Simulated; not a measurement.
# GaP: rattled cells, part 2 of 2

Aim: for GaP, see what random moves of the atoms cost.

DFT r2SCAN, scalar-relativistic, plane waves, PAW. Earlier steps stand in the parts before.

## 7. rms move = 0.088 Å

The input, input.yaml:

```yaml
crystal:
  lattice:
    - [5.781251151, 0.06836369, -0.1587706154]
    - [-0.06836369, -5.6034816901, -0.1799156658]
    - [0.1587706154, -0.1799156658, -5.4846305468]
  atoms:
    - { symbol: Ga, position: [0.0088031795, 0.5066615612, 0.490111919] }
    - { symbol: Ga, position: [0.5100564552, -0.0031815803, 0.4936267766] }
    - { symbol: Ga, position: [0.4849106256, 0.4949407114, -0.0152794155] }
    - { symbol: Ga, position: [-0.0123322724, 0.0006527628, 0.013745434] }
    - { symbol: P, position: [0.7510906087, 0.7328783136, 0.7594119479] }
    - { symbol: P, position: [0.2454440144, 0.2494051971, 0.7580974909] }
    - { symbol: P, position: [0.2464338393, 0.7579852776, 0.2484563212] }
    - { symbol: P, position: [0.7655935498, 0.2606577565, 0.2518295258] }
basis:
  ecutwfc: 500
kpoints:
  mp_grid: { grid: [6, 6, 6] }
hamiltonian:
  xc: r2scan
scf:
  occupations: { method: gaussian, width: 0.05 }
output:
  forces: true
  stress: true
  eigenvalues: true
  write_density: true
  write_potential: true
  elf: true
  volumetric_format: npy
```

Launch:

```bash
$ dft run input.yaml --threads 2 --pin off --max-ram 5120MiB --backend cpu --events-out ev --progress --plain --runs-dir out
```

Standard output (excerpt; [...] marks lines left out):

```text
[...]
SCF converged after 8 iterations
Free energy (F): -18200.958328 eV
[...]
E sigma→0 (E₀):  -18200.958328 eV
Fermi energy:    6.534740 eV
[...]
--- Forces (eV/Å), atoms counted from 1 ---
  atom   1  Ga    -0.46463566     0.63992268    -1.05993339
  atom   2  Ga    -0.22696953     0.04133680    -0.65762612
  atom   3  Ga    -0.11274482     0.27810395    -0.98043523
  atom   4  Ga     0.05075983     0.29688564     0.30975438
  atom   5  P      0.40577480    -1.11982156     0.81292173
  atom   6  P      0.22797646     0.21686530     0.87032109
  atom   7  P      0.93085799    -0.30730935     0.50259656
  atom   8  P     -0.81102313    -0.04598217     0.20239396
[...]
--- Stress (GPa, compression-positive) ---
       -7.622286      -2.608151       4.283765
       -2.608151      -4.995308      -4.705642
        4.283765      -4.705642      -3.689454
  P = ⅓ Tr σ = -5.4357 GPa (-54.357 kbar)
--- Band table (eV; the first three rows and the last of 112) ---
[...]
```

It took 1.7 min on 2 threads of Arm Neoverse V2, shared host; peak memory 1.2 GiB.

Density in a lattice plane of the grid's cell (edges 5.78 and 5.49 Å, at 0.001 of the third edge), which holds Ga.

Ten even steps from ' ' (0.00 e/Å³) to '@' (46.45 e/Å³):
```
::..                                          ::
                                                
                                                
                                                
                                                
                                                
                                                
                      ..--::                    
                      ==@@##..                  
                      ::==--..                  
                                                
                                                
                                                
                                                
                                                
                                                
++::                                        ..==
@@==                                        ::##
```
Columns run along the first of these edges and rows up along the second, over one cell in 24 and 18 even steps from the bottom left corner. Atoms in the plane (fractional): Ga at (0.51, 0.49), Ga at (0.99, 0.01).

ELF in the same plane.

Values, 12 rows by 12 columns:
```
0.10 0.22 0.34 0.31 0.13 0.04 0.02 0.03 0.13 0.31 0.26 0.18
0.23 0.33 0.55 0.51 0.36 0.17 0.07 0.12 0.27 0.44 0.44 0.27
0.20 0.34 0.51 0.57 0.55 0.37 0.23 0.29 0.42 0.48 0.44 0.28
0.06 0.13 0.30 0.49 0.51 0.28 0.23 0.26 0.42 0.42 0.28 0.12
0.02 0.03 0.11 0.30 0.29 0.20 0.09 0.18 0.27 0.28 0.12 0.04
0.02 0.02 0.05 0.19 0.24 0.11 0.22 0.06 0.25 0.23 0.06 0.02
0.02 0.05 0.14 0.32 0.30 0.19 0.05 0.14 0.29 0.35 0.16 0.05
0.09 0.17 0.36 0.52 0.52 0.28 0.23 0.26 0.43 0.48 0.34 0.18
0.26 0.35 0.54 0.60 0.58 0.39 0.25 0.29 0.42 0.49 0.50 0.36
0.23 0.28 0.52 0.54 0.42 0.22 0.09 0.10 0.23 0.43 0.42 0.26
0.04 0.19 0.31 0.32 0.17 0.07 0.02 0.03 0.10 0.31 0.26 0.12
0.20 0.11 0.23 0.18 0.06 0.02 0.01 0.01 0.07 0.23 0.23 0.05
```
Columns run along the first of these edges and rows up along the second, over one cell in 12 and 12 even steps from the bottom left corner. Atoms in the plane (fractional): Ga at (0.51, 0.49), Ga at (0.99, 0.01).

Both are smooth fields of the valence electrons: close to the nuclei they are not physical.

Outside the cores ELF peaks at 0.92 on the P–Ga line, 0.9 Å from P.

## 8. rms move = 0.331 Å

The input, input.yaml:

```yaml
crystal:
  lattice:
    - [5.4505, 0.0, 0.0]
    - [0.0, -5.4505, 0.0]
    - [0.0, 0.0, -5.4505]
  atoms:
    - { symbol: Ga, position: [0.0172703114, 0.5302781856, 0.5154606845] }
    - { symbol: Ga, position: [0.4500657457, -0.0117032231, 0.4789741612] }
    - { symbol: Ga, position: [0.4956362634, 0.5020472898, 0.0174793073] }
    - { symbol: Ga, position: [0.0032116916, -0.0400029639, 0.0217686703] }
    - { symbol: P, position: [0.6803079917, 0.7082531883, 0.7530049567] }
    - { symbol: P, position: [0.323191805, 0.2709832212, 0.673265518] }
    - { symbol: P, position: [0.2385173928, 0.7572021653, 0.2563715537] }
    - { symbol: P, position: [0.7917987984, 0.2829421368, 0.2836751483] }
basis:
  ecutwfc: 500
kpoints:
  mp_grid: { grid: [6, 6, 6] }
hamiltonian:
  xc: r2scan
scf:
  occupations: { method: gaussian, width: 0.05 }
output:
  forces: true
  stress: true
  eigenvalues: true
```

Launch:

```bash
$ dft run input.yaml --threads 2 --pin off --max-ram 5120MiB --backend cpu --events-out ev --progress --plain --runs-dir out
```

Standard output (excerpt; [...] marks lines left out):

```text
Warning: RAYON_NUM_THREADS=2 ignored (pool sized by the plan → 2); use --threads N
[...]
[... 4 set-up lines as earlier in the session ...]
[...]
Crystal: 8 atoms, lattice volume = 161.923 Å³
Basis set: ecut = 500 eV, 4067 PW (Γ), exchange–correlation on 160×160×160 points (64 copies of the dense FFT grid, shifted against one another)
Bands: 44, of which v1, the nominal top of the filled ones, is band 36 counted from 1 (35 counted from 0)
[... 2 set-up lines as earlier in the session ...]
k-points: 112 of 216 (time reversal used)
[...]
SCF converged after 8 iterations
Free energy (F): -18197.080629 eV
[...]
E sigma→0 (E₀):  -18197.080629 eV
Fermi energy:    7.597547 eV
[...]
--- Forces (eV/Å), atoms counted from 1 ---
  atom   1  Ga    -0.78910548     0.73092571    -1.54692714
  atom   2  Ga     4.79628879     1.50600921     0.47150549
  atom   3  Ga    -0.43975041     2.73862706    -2.05693056
  atom   4  Ga    -2.73009833    -2.79002957     2.43439904
  atom   5  P      3.71385756    -3.55360058     1.88745638
  atom   6  P     -3.47032007    -3.48901436    -4.90886451
  atom   7  P      0.50192831     2.42182246     1.36325403
  atom   8  P     -1.58274897     2.43530341     2.35608890
[...]
--- Stress (GPa, compression-positive) ---
        4.193060      -0.821926       0.322144
       -0.821926      10.994072       1.702163
        0.322144       1.702163       8.983651
  P = ⅓ Tr σ = 8.0569 GPa (80.569 kbar)
--- Band table (eV; the first three rows and the last of 112) ---
[...]
```

It took 80 s on 2 threads of Arm Neoverse V2, shared host; peak memory 1 GiB.

## 9. Point rms move = 0.126 Å

The input, input.yaml:

```yaml
crystal:
  lattice:
    - [5.4505, 0.0, 0.0]
    - [0.0, -5.4505, 0.0]
    - [0.0, 0.0, -5.4505]
  atoms:
    - { symbol: Ga, position: [-0.0178180578, 0.4953095384, 0.5120038773] }
    - { symbol: Ga, position: [0.4804127536, -0.006628298, 0.5000938809] }
    - { symbol: Ga, position: [0.498010551, 0.4940500414, 0.0032853446] }
    - { symbol: Ga, position: [-0.0036095422, -0.009236404, 0.003585594] }
    - { symbol: P, position: [0.7734737538, 0.7359099457, 0.7446174826] }
    - { symbol: P, position: [0.2563678535, 0.256571124, 0.7327112412] }
    - { symbol: P, position: [0.2520967869, 0.7436692354, 0.2632750133] }
    - { symbol: P, position: [0.7610659011, 0.2903548171, 0.240427566] }
basis:
  ecutwfc: 500
kpoints:
  mp_grid: { grid: [6, 6, 6] }
hamiltonian:
  xc: r2scan
scf:
  occupations: { method: gaussian, width: 0.05 }
output:
  forces: true
  stress: true
  eigenvalues: true
```

Launch:

```bash
$ dft run input.yaml --threads 2 --pin off --max-ram 5120MiB --backend cpu --events-out ev --progress --plain --runs-dir out
```

Standard output (excerpt; [...] marks lines left out):

```text
Warning: RAYON_NUM_THREADS=2 ignored (pool sized by the plan → 2); use --threads N
[...]
[... 4 set-up lines as earlier in the session ...]
[...]
Crystal: 8 atoms, lattice volume = 161.923 Å³
Basis set: ecut = 500 eV, 4067 PW (Γ), exchange–correlation on 160×160×160 points (64 copies of the dense FFT grid, shifted against one another)
Bands: 44, of which v1, the nominal top of the filled ones, is band 36 counted from 1 (35 counted from 0)
[... 2 set-up lines as earlier in the session ...]
k-points: 112 of 216 (time reversal used)
[...]
SCF converged after 8 iterations
Free energy (F): -18200.905592 eV
[...]
E sigma→0 (E₀):  -18200.905592 eV
Fermi energy:    7.869207 eV
[...]
--- Forces (eV/Å), atoms counted from 1 ---
  atom   1  Ga     1.98670556     0.23664621     0.85687946
  atom   2  Ga     1.95542999    -0.42006756     0.12790053
  atom   3  Ga    -0.32875542    -0.92171283     0.82799187
  atom   4  Ga     0.61114409    -0.82778041    -0.09827624
  atom   5  P     -2.52117336    -1.87006956    -1.19352543
  atom   6  P     -0.52674075     0.52973664    -1.36364319
  atom   7  P     -0.62176546     0.15366089     0.92647938
  atom   8  P     -0.55485705     3.11959553    -0.08380395
[...]
--- Stress (GPa, compression-positive) ---
        1.731341       1.399598      -1.464999
        1.399598       1.713592       3.386939
       -1.464999       3.386939       2.483697
  P = ⅓ Tr σ = 1.9762 GPa (19.762 kbar)
--- Band table (eV; the first three rows and the last of 112) ---
[...]
```

Wall time 76 s (2 threads of Arm Neoverse V2, shared host); peak memory 1.1 GiB.

## 10. rms move = 0.117 Å

The input, input.yaml:

```yaml
crystal:
  lattice:
    - [5.4129567446, 0.0168509834, 0.0312967703]
    - [-0.0168509834, -5.4520913749, -0.0395331882]
    - [-0.0312967703, -0.0395331882, -5.524759769]
  atoms:
    - { symbol: Ga, position: [-0.0110917978, 0.483976762, 0.509075799] }
    - { symbol: Ga, position: [0.5270235382, 0.002430084, 0.4937959469] }
    - { symbol: Ga, position: [0.4890450495, 0.501357469, -0.0019552442] }
    - { symbol: Ga, position: [0.0147949898, 0.0116234865, 0.0026719927] }
    - { symbol: P, position: [0.7301684809, 0.746269638, 0.73877487] }
    - { symbol: P, position: [0.2719234244, 0.2624129539, 0.7502658415] }
    - { symbol: P, position: [0.2323681737, 0.7588966329, 0.2594908817] }
    - { symbol: P, position: [0.7457681413, 0.2330329737, 0.2478799124] }
basis:
  ecutwfc: 500
kpoints:
  mp_grid: { grid: [6, 6, 6] }
hamiltonian:
  xc: r2scan
scf:
  occupations: { method: gaussian, width: 0.05 }
output:
  forces: true
  stress: true
  eigenvalues: true
```

Launch:

```bash
$ dft run input.yaml --threads 2 --pin off --max-ram 5120MiB --backend cpu --events-out ev --progress --plain --runs-dir out
```

Standard output (excerpt; [...] marks lines left out):

```text
[...]
SCF converged after 8 iterations
Free energy (F): -18201.271402 eV
[...]
E sigma→0 (E₀):  -18201.271402 eV
Fermi energy:    7.715587 eV
[...]
--- Forces (eV/Å), atoms counted from 1 ---
  atom   1  Ga     0.04784794    -0.61359027     0.30411692
  atom   2  Ga    -2.20885040     0.43494791    -0.24783803
  atom   3  Ga     0.31188696    -0.96265652    -1.25042104
  atom   4  Ga    -0.55896132     0.41614414     0.88413880
  atom   5  P      1.73038045     0.30708732    -1.31499475
  atom   6  P     -1.04479340     1.28964057     0.70522539
  atom   7  P      0.89324531     0.76804353    -0.10232660
  atom   8  P      0.82924452    -1.63961401     1.02209316
[...]
--- Stress (GPa, compression-positive) ---
        0.831608      -0.743647      -1.203796
       -0.743647       1.072104      -2.869438
       -1.203796      -2.869438       0.185555
  P = ⅓ Tr σ = 0.6964 GPa (6.964 kbar)
--- Band table (eV; the first three rows and the last of 112) ---
[...]
```

It took 72 s on 2 threads of Arm Neoverse V2, shared host; peak memory 1.1 GiB.

## 11. At rms move = 0.213 Å

The input, input.yaml:

```yaml
crystal:
  lattice:
    - [5.7142128216, 0.117111175, -0.0558765085]
    - [-0.117111175, -5.6380713683, -0.2178770336]
    - [0.0558765085, -0.2178770336, -5.1688382567]
  atoms:
    - { symbol: Ga, position: [-0.0092532033, 0.5097554683, 0.5018009071] }
    - { symbol: Ga, position: [0.4884561645, 0.0070904852, 0.4606298891] }
    - { symbol: Ga, position: [0.5410154515, 0.4984089899, -0.0230171226] }
    - { symbol: Ga, position: [-0.0024171663, -0.0150162684, 0.0014318312] }
    - { symbol: P, position: [0.7333935997, 0.7480606914, 0.7746314347] }
    - { symbol: P, position: [0.2545875537, 0.257738978, 0.7827134254] }
    - { symbol: P, position: [0.2279984123, 0.7817796778, 0.2142962482] }
    - { symbol: P, position: [0.7662191879, 0.2121819778, 0.287513387] }
basis:
  ecutwfc: 500
kpoints:
  mp_grid: { grid: [6, 6, 6] }
hamiltonian:
  xc: r2scan
scf:
  occupations: { method: gaussian, width: 0.05 }
output:
  forces: true
  stress: true
  eigenvalues: true
```

Launch:

```bash
$ dft run input.yaml --threads 2 --pin off --max-ram 5120MiB --backend cpu --events-out ev --progress --plain --runs-dir out
```

Standard output (excerpt; [...] marks lines left out):

```text
[...]
SCF converged after 8 iterations
Free energy (F): -18198.531958 eV
[...]
E sigma→0 (E₀):  -18198.531958 eV
Fermi energy:    7.323876 eV
[...]
--- Forces (eV/Å), atoms counted from 1 ---
  atom   1  Ga     0.67861403     0.15957736    -0.67278155
  atom   2  Ga    -2.91672692     1.53399823    -2.71634291
  atom   3  Ga    -3.70789380     4.43580253    -3.89716796
  atom   4  Ga    -2.43668867    -2.26557455     1.29283565
  atom   5  P      3.18831512    -3.89045413     4.26194411
  atom   6  P      0.13669419    -0.47134251     1.97192417
  atom   7  P      3.04017712     3.55714883    -2.70832246
  atom   8  P      2.01752726    -3.05915709     2.46793568
[...]
--- Stress (GPa, compression-positive) ---
        3.516473      -6.629789       4.168792
       -6.629789       4.513166     -11.127005
        4.168792     -11.127005       4.972286
  P = ⅓ Tr σ = 4.3340 GPa (43.340 kbar)
--- Band table (eV; the first three rows and the last of 112) ---
[...]
```

It took 78 s on 2 threads of Arm Neoverse V2, shared host; peak memory 1.1 GiB.

## 12. All points together

Collected from the runs (energy zero: the undisturbed cell):

| rms move (Å) | ΔE (meV/atom) | largest force (eV/Å) | shortest distance (Å) | pressure (GPa) | gap on the mesh (eV) |
| --- | --- | --- | --- | --- | --- |
| 0.000 | 0.0 | 0.00 | 2.36 | 0.0 | 1.85 |
| 0.088 | 122.6 | 1.44 | 2.26 | -5.4 | 0.90 |
| 0.095 | 88.6 | 1.95 | 2.21 | 1.4 | 1.27 |
| 0.097 | 118.2 | 2.92 | 2.13 | 5.0 | 1.13 |
| 0.110 | 167.1 | 2.71 | 2.22 | -3.3 | 0.82 |
| 0.117 | 83.4 | 2.26 | 2.19 | 0.7 | 1.53 |
| 0.126 | 129.2 | 3.36 | 2.15 | 2.0 | 1.11 |
| 0.213 | 425.9 | 6.97 | 1.97 | 4.3 | 0.96 |
| 0.331 | 607.3 | 6.95 | 1.99 | 8.1 | 0.51 |

## 13. Results

The summary covers parts 1 to 2.

| quantity | value |
| --- | --- |
| costliest cell | 607.3 meV/atom at an rms move of 0.331 Å |

The cost runs from 83.4 to 607.3 meV/atom. Energy over the square of the rms move lies between 5.6 and 15.6 eV/Å² per atom; a harmonic solid under isotropic random moves would keep it roughly constant, while strain and close contacts change it. The gap on the mesh stays between 0.51 and 1.85 eV.
